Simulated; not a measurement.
# ScAl2: a frozen normal mode, part 2 of 2

This session takes ScAl2 and sets out to trace the energy along mode 15.

DFT PBEsol, scalar-relativistic, plane waves, PAW. Earlier steps stand in the parts before.

## Step 10: Point x = 0.045 Å

input.yaml

```yaml
crystal:
  lattice:
    - [0.0, 3.7634024185, 3.7634024185]
    - [3.7634024185, 0.0, 3.7634024185]
    - [3.7634024185, 3.7634024185, 0.0]
  atoms:
    - { symbol: Sc, position: [0.5001139023, 0.5001139023, 0.5001139023] }
    - { symbol: Sc, position: [0.7501139023, 0.7501139023, 0.7501139023] }
    - { symbol: Al, position: [0.1284517651, 0.1284517651, 0.1284517651] }
    - { symbol: Al, position: [0.6284517651, 0.1213584541, 0.1213584541] }
    - { symbol: Al, position: [0.1213584541, 0.6284517651, 0.1213584541] }
    - { symbol: Al, position: [0.1213584541, 0.1213584541, 0.6284517651] }
basis:
  ecutwfc: 420
kpoints:
  mp_grid: { grid: [12, 12, 12] }
hamiltonian:
  xc: pbesol
scf:
  occupations: { method: gaussian, width: 0.15 }
output:
  forces: true
  stress: true
  eigenvalues: true
  write_density: true
  write_potential: true
  elf: true
  volumetric_format: npy
```

Launch:

```console
> dft run input.yaml --threads 2 --pin off --max-ram 5120MiB --backend cpu --events-out ev --progress --plain --runs-dir out
```

Log:

```text
Warning: RAYON_NUM_THREADS=2 ignored (pool sized by the plan → 2); use --threads N
Engine: dft, aarch64-unknown-linux-gnu
Pseudopotentials: kind: paw
Pseudopotential: Sc, paw, valence charge 11, recommended cutoff 420 eV (normal), Sc.paw
Pseudopotential: Al, paw, valence charge 3, recommended cutoff 420 eV (normal), Al.paw
Functional definition: PBEsol
  exchange = pbesol_x
  correlation = pbesol_c
Crystal: 6 atoms, lattice volume = 106.604 Å³
Basis set: ecut = 420 eV, 2085 PW (Γ), exchange–correlation on 72×72×72 points (8 copies of the dense FFT grid, shifted against one another)
Bands: 23, of which v1, the nominal top of the filled ones, is band 17 counted from 1 (16 counted from 0)
Symmetry: 6 space group operations
Space group: R3m (ITA 160), of the structure as read, at distance tolerance 4.7e-5 Å
k-points: 189 of 1728 (time reversal used)
Non-local potential: Sc, projectors of the file, l = 0: 3, l = 1: 2, l = 2: 3, l = 3: 1
Non-local potential: Al, projectors of the file, l = 0: 2, l = 1: 2, l = 2: 1
PAW form: soft (Blöchl's): semilocal exchange-correlation on the pseudo side does not see the compensation charge
PAW frozen core: Sc, regenerated for the run's functional, and the local potential with it (the file was generated under x = pbe(κ = 0.804, μ = 0.2195149727645171), c = pbe(β = 0.06672455060314922))
PAW frozen core: Al, regenerated for the run's functional, and the local potential with it (the file was generated under x = pbe(κ = 0.804, μ = 0.2195149727645171), c = pbe(β = 0.06672455060314922))
PAW one-centre angular grid: Sc, 590 points (default); XC on 64 Gauss nodes
PAW one-centre angular grid: Al, 110 points (default); XC on 64 Gauss nodes
Initial density: superposition of atomic densities (neutral atoms: chi_scale 0, normalization atom), corrected by the library's trained network
Initial wavefunctions: pseudopotential atomic-orbital guess
Functional: x = pbesol(κ = 0.804, μ = 0.12345679012345678), c = pbesol(β = 0.046)
SCF iter   1: F=—  HF=-6323.873189 eV  |F-HF|=—  |Δ(HF+E_count)|=         —  Δρ=3.20e-3  dr2=1.10e-2  ethr=1.77e-3  ⟨swp⟩=5.9  Hψ=22638  notcnv=0
preconditioner: auto → Kerker (q_TF=auto, 2.255 Å⁻¹)  [metal: Δε(μ)=0.026 eV  Ē_g=5.074 eV  σ=0.150 eV  W_gap=0.10  n_scr=14 (ndim 8)  ℏωp=15.3 eV  f_vac=0.000  D(μ)=3.64/eV (n_scr^D=26)]
SCF iter   2: F=—  HF=-6323.870698 eV  |F-HF|=—  |Δ(HF+E_count)|=   2.49e-3  Δρ=1.36e-3  dr2=1.78e-3  ethr=3.24e-5  ⟨swp⟩=2.5  Hψ=8955  notcnv=0  defer=2
SCF iter   3: F=—  HF=-6323.870342 eV  |F-HF|=—  |Δ(HF+E_count)|=   3.56e-4  Δρ=3.73e-4  dr2=1.78e-4  ethr=5.25e-6  ⟨swp⟩=3.0  Hψ=7654  notcnv=0  defer=2
SCF iter   4: F=—  HF=-6323.870325 eV  |F-HF|=—  |Δ(HF+E_count)|=   1.73e-5  Δρ=6.92e-5  dr2=4.97e-6  ethr=5.23e-7  ⟨swp⟩=2.1  Hψ=5440  notcnv=0  defer=2
SCF iter   5: F=—  HF=-6323.870338 eV  |F-HF|=—  |Δ(HF+E_count)|=   1.33e-5  Δρ=1.47e-5  dr2=2.42e-7  ethr=1.46e-8  ⟨swp⟩=2.8  Hψ=7123  notcnv=0  defer=2
SCF iter   6: F=-6323.870338 eV  HF=-6323.870338 eV  |F-HF|=2.12e-9  |Δ(HF+E_count)|=   1.82e-8  Δρ=2.57e-6  dr2=7.44e-9  ethr=2.94e-10  ⟨swp⟩=11.2  Hψ=25673  notcnv=0
SCF 1 converged in 6 iterations: F = -6323.870338 eV  dr2 = 7.44e-9
SCF converged after 6 iterations
Free energy (F): -6323.870338 eV
Harris-Foulkes:  -6323.870338 eV  (|F-HF|=2.12e-9)
Internal energy: -6323.828862 eV  (E = F + TS)
E sigma→0 (E₀):  -6323.849600 eV
Entropy (-TS):   -0.041476 eV (-6.913 meV/atom)
Fermi energy:    9.080550 eV
--- Per-component energies (eV) ---
  E_band       = -283.130375
  E_kinetic    = 617.641550
  E_local      = -1943.643585  (includes V_loc(G=0)·N_el)
  E_nonlocal   = 210.095454
  E_hartree    = 728.418127
  E_xc         = -366.508491
  E_vxc        = -376.585734  (∫ρ·V_xc dr)
  E_paw        = -3684.098447  (= ΣΔE_a)
  E_vpaw       = -247.475510  (= ΣTr[D̂ρ^β])
  E_aug_tail   = 0.000012  (compensation charges beyond the density's cutoff)
  E_ewald      = -1886.068087
  E_core_change = 0.334606  (= ΣΔE_core)
  E_smearing   = -0.041476  (= −TS)
  E_closure    = -0.000000  (closes the sum)
  Σ components = -6323.870338   (vs F -6323.870338, Δ=0.00e0)
--- Forces (eV/Å), atoms counted from 1 ---
  atom   1  Sc    -0.01636083    -0.01636083    -0.01636083
  atom   2  Sc    -0.01923239    -0.01923239    -0.01923239
  atom   3  Al    -0.32243429    -0.32243429    -0.32243429
  atom   4  Al     0.34078379     0.00862301     0.00862301
  atom   5  Al     0.00862301     0.34078379     0.00862301
  atom   6  Al     0.00862301     0.00862301     0.34078379
  max |Σ_I F_I| component: 2.30e-6 eV/Å
--- Stress (GPa, compression-positive) ---
        0.116310      -0.020108      -0.020108
       -0.020108       0.116310      -0.020108
       -0.020108      -0.020108       0.116310
  P = ⅓ Tr σ = 0.1163 GPa (1.163 kbar)
--- Band table (eV; the first three rows and the last of 189) ---
  k-point 0: bands = ["-40.0083", "-39.9661", "-18.7880", "-18.7877", "-18.7877", "-18.6743", "-18.6740", "-18.6740", "-0.6442", "5.0698", "6.5334", "6.5452", "6.5452", "6.6545", "6.6545", "6.6835", "7.3788", "7.3788", "9.4235", "11.2223", "11.2223", "11.2255", "11.9001"]
  k-point 1: bands = ["-40.0078", "-39.9666", "-18.7889", "-18.7887", "-18.7877", "-18.6744", "-18.6733", "-18.6731", "-0.5926", "4.8170", "6.1194", "6.3039", "6.3105", "6.8140", "6.8210", "7.2303", "7.5204", "7.5320", "9.6368", "11.0801", "11.2304", "11.2340", "11.8778"]
  k-point 2: bands = ["-40.0062", "-39.9682", "-18.7916", "-18.7913", "-18.7877", "-18.6752", "-18.6707", "-18.6705", "-0.4401", "4.2186", "5.8117", "6.0154", "6.0224", "6.9365", "6.9385", "7.8181", "7.8538", "7.9763", "10.1150", "10.7359", "11.2603", "11.2640", "11.7785"]
  k-point 188: bands = ["-39.9977", "-39.9766", "-18.8011", "-18.8011", "-18.7889", "-18.6777", "-18.6610", "-18.6610", "0.6455", "2.0150", "5.3880", "5.4390", "5.4390", "7.2090", "7.2090", "8.7216", "8.9409", "8.9409", "10.7585", "10.7585", "11.0309", "11.7098", "12.0223"]
```

It took 29 s on 2 threads of Arm Neoverse V1, shared host; peak memory 0.63 GiB.

Axes a, b and c in the maps are those of this run's conventional cell (a, b, c = 5.322, 5.322, 13.037 Å).

Density in a lattice plane of the grid's cell (edges 5.32 and 13.04 Å, at 0.000 of the third edge), which holds Sc and Al.

Values in e/Å³, 12 rows by 6 columns:
```
0.14 0.22 0.14 0.12 0.14 0.22
0.11 0.23 0.14 0.12 0.14 0.23
0.23 0.24 0.21 0.18 0.21 0.24
0.19 0.22 0.20 0.17 0.20 0.22
0.26 0.14 0.14 0.14 0.14 0.14
7.39 0.77 0.14 0.18 0.14 0.77
0.27 0.14 0.21 0.12 0.21 0.14
0.23 0.14 0.20 0.12 0.20 0.14
7.39 0.74 0.14 0.17 0.14 0.74
0.23 0.14 0.14 0.15 0.14 0.14
0.21 0.23 0.21 0.17 0.21 0.23
0.23 0.24 0.20 0.17 0.20 0.24
```
Columns run along the first of these edges and rows up along the second, over one cell in 6 and 12 even steps from the bottom left corner. Atoms in the plane (fractional): Sc at (0.00, 0.50), Sc at (1.00, 0.25), Al at (1.00, 0.87), Al at (0.50, 0.38).

ELF in the same plane.

Values, 12 rows by 6 columns:
```
0.11 0.65 0.49 0.26 0.49 0.65
0.01 0.66 0.50 0.26 0.50 0.66
0.51 0.60 0.60 0.66 0.60 0.60
0.54 0.66 0.61 0.55 0.61 0.66
0.14 0.19 0.48 0.29 0.48 0.19
0.00 0.40 0.49 0.66 0.49 0.40
0.17 0.19 0.58 0.09 0.58 0.19
0.12 0.19 0.60 0.07 0.60 0.19
0.04 0.39 0.48 0.64 0.48 0.39
0.10 0.19 0.50 0.30 0.50 0.19
0.59 0.66 0.59 0.54 0.59 0.66
0.51 0.59 0.61 0.64 0.61 0.59
```
Columns run along the first of these edges and rows up along the second, over one cell in 6 and 12 even steps from the bottom left corner. Atoms in the plane (fractional): Sc at (0.00, 0.50), Sc at (1.00, 0.25), Al at (1.00, 0.87), Al at (0.50, 0.38).

Both are smooth fields of the valence electrons: close to the nuclei they are not physical.

Maxima of ELF outside the ion cores: 0.76 on the Al–Al line, 1.4 Å from Al; 0.76 between the atoms, 1.3 Å from Al; 0.73 beside Al, off the lines to its neighbours, 1.2 Å from Al.

## Step 11: Point x = 0.015 Å

input.yaml

```yaml
crystal:
  lattice:
    - [0.0, 3.7634024185, 3.7634024185]
    - [3.7634024185, 0.0, 3.7634024185]
    - [3.7634024185, 3.7634024185, 0.0]
  atoms:
    - { symbol: Sc, position: [0.5000379674, 0.5000379674, 0.5000379674] }
    - { symbol: Sc, position: [0.7500379674, 0.7500379674, 0.7500379674] }
    - { symbol: Al, position: [0.1261505884, 0.1261505884, 0.1261505884] }
    - { symbol: Al, position: [0.6261505884, 0.1237861514, 0.1237861514] }
    - { symbol: Al, position: [0.1237861514, 0.6261505884, 0.1237861514] }
    - { symbol: Al, position: [0.1237861514, 0.1237861514, 0.6261505884] }
basis:
  ecutwfc: 420
kpoints:
  mp_grid: { grid: [12, 12, 12] }
hamiltonian:
  xc: pbesol
scf:
  occupations: { method: gaussian, width: 0.15 }
output:
  forces: true
  stress: true
  eigenvalues: true
```

Launch:

```console
> dft run input.yaml --threads 2 --pin off --max-ram 5120MiB --backend cpu --events-out ev --progress --plain --runs-dir out
```

Log, cut to the lines that bear on the results:

```text
Warning: RAYON_NUM_THREADS=2 ignored (pool sized by the plan → 2); use --threads N
[...]
[... 4 set-up lines as earlier in the session ...]
[...]
Crystal: 6 atoms, lattice volume = 106.604 Å³
Basis set: ecut = 420 eV, 2085 PW (Γ), exchange–correlation on 72×72×72 points (8 copies of the dense FFT grid, shifted against one another)
Bands: 23, of which v1, the nominal top of the filled ones, is band 17 counted from 1 (16 counted from 0)
[... 2 set-up lines as earlier in the session ...]
k-points: 189 of 1728 (time reversal used)
[...]
SCF iter   1: F=—  HF=-6323.896871 eV  |F-HF|=—  |Δ(HF+E_count)|=         —  Δρ=3.20e-3  dr2=1.11e-2  ethr=1.77e-3  ⟨swp⟩=5.9  Hψ=22592  notcnv=0
[...]
SCF iter   6: F=-6323.894013 eV  HF=-6323.894013 eV  |F-HF|=1.88e-9  |Δ(HF+E_count)|=   1.67e-8  Δρ=2.50e-6  dr2=7.18e-9  ethr=2.94e-10  ⟨swp⟩=7.5  Hψ=16946  notcnv=0
[...]
SCF converged after 6 iterations
Free energy (F): -6323.894013 eV
[...]
E sigma→0 (E₀):  -6323.873266 eV
Entropy (-TS):   -0.041493 eV (-6.915 meV/atom)
Fermi energy:    9.080967 eV
[...]
--- Forces (eV/Å), atoms counted from 1 ---
  atom   1  Sc    -0.00574915    -0.00574915    -0.00574915
  atom   2  Sc    -0.00606542    -0.00606542    -0.00606542
  atom   3  Al    -0.10751473    -0.10751473    -0.10751473
  atom   4  Al     0.11344357     0.00294361     0.00294361
  atom   5  Al     0.00294361     0.11344357     0.00294361
  atom   6  Al     0.00294361     0.00294361     0.11344357
[...]
--- Stress (GPa, compression-positive) ---
        0.027735      -0.002225      -0.002225
       -0.002225       0.027735      -0.002225
       -0.002225      -0.002225       0.027735
  P = ⅓ Tr σ = 0.0277 GPa (0.277 kbar)
--- Band table (eV; the first three rows and the last of 189) ---
[... band rows left out ...]
[...]
```

It took 21 s on 2 threads of Arm Neoverse V1, shared host; peak memory 0.62 GiB.

## Step 12: The scan collected

Collected from the runs (energy zero: the undisturbed cell):

```tsv
x (Å)	ΔE (meV/cell)	force along the mode (eV/Å)	pressure (GPa)
-0.120	189.7	3.169	0.7
-0.060	47.4	1.579	0.2
0.000	0.0	0.000	0.0
0.015	3.0	-0.394	0.0
0.030	11.8	-0.789	0.1
0.045	26.6	-1.184	0.1
0.075	74.0	-1.975	0.3
0.090	106.6	-2.372	0.4
0.105	145.2	-2.770	0.6
```

Not run, since symmetry makes them alike: 0.120 repeats -0.120, -0.090 repeats 0.090, 0.060 repeats -0.060, -0.030 repeats 0.030. Energy, pressure and gap are the same there.

## Step 13: Results

What follows sums up all 2 parts.

```
                                          quantity     value
                   harmonic wavenumber of the mode  354 cm⁻¹
the same from the force at an amplitude of 0.015 Å  354 cm⁻¹
```

What this shows: The force at the smallest amplitude gives 354 cm⁻¹ against 354 cm⁻¹ from the phonon run, so the curve is close to a parabola there. The undisturbed cell stays the lowest of the sampled points.
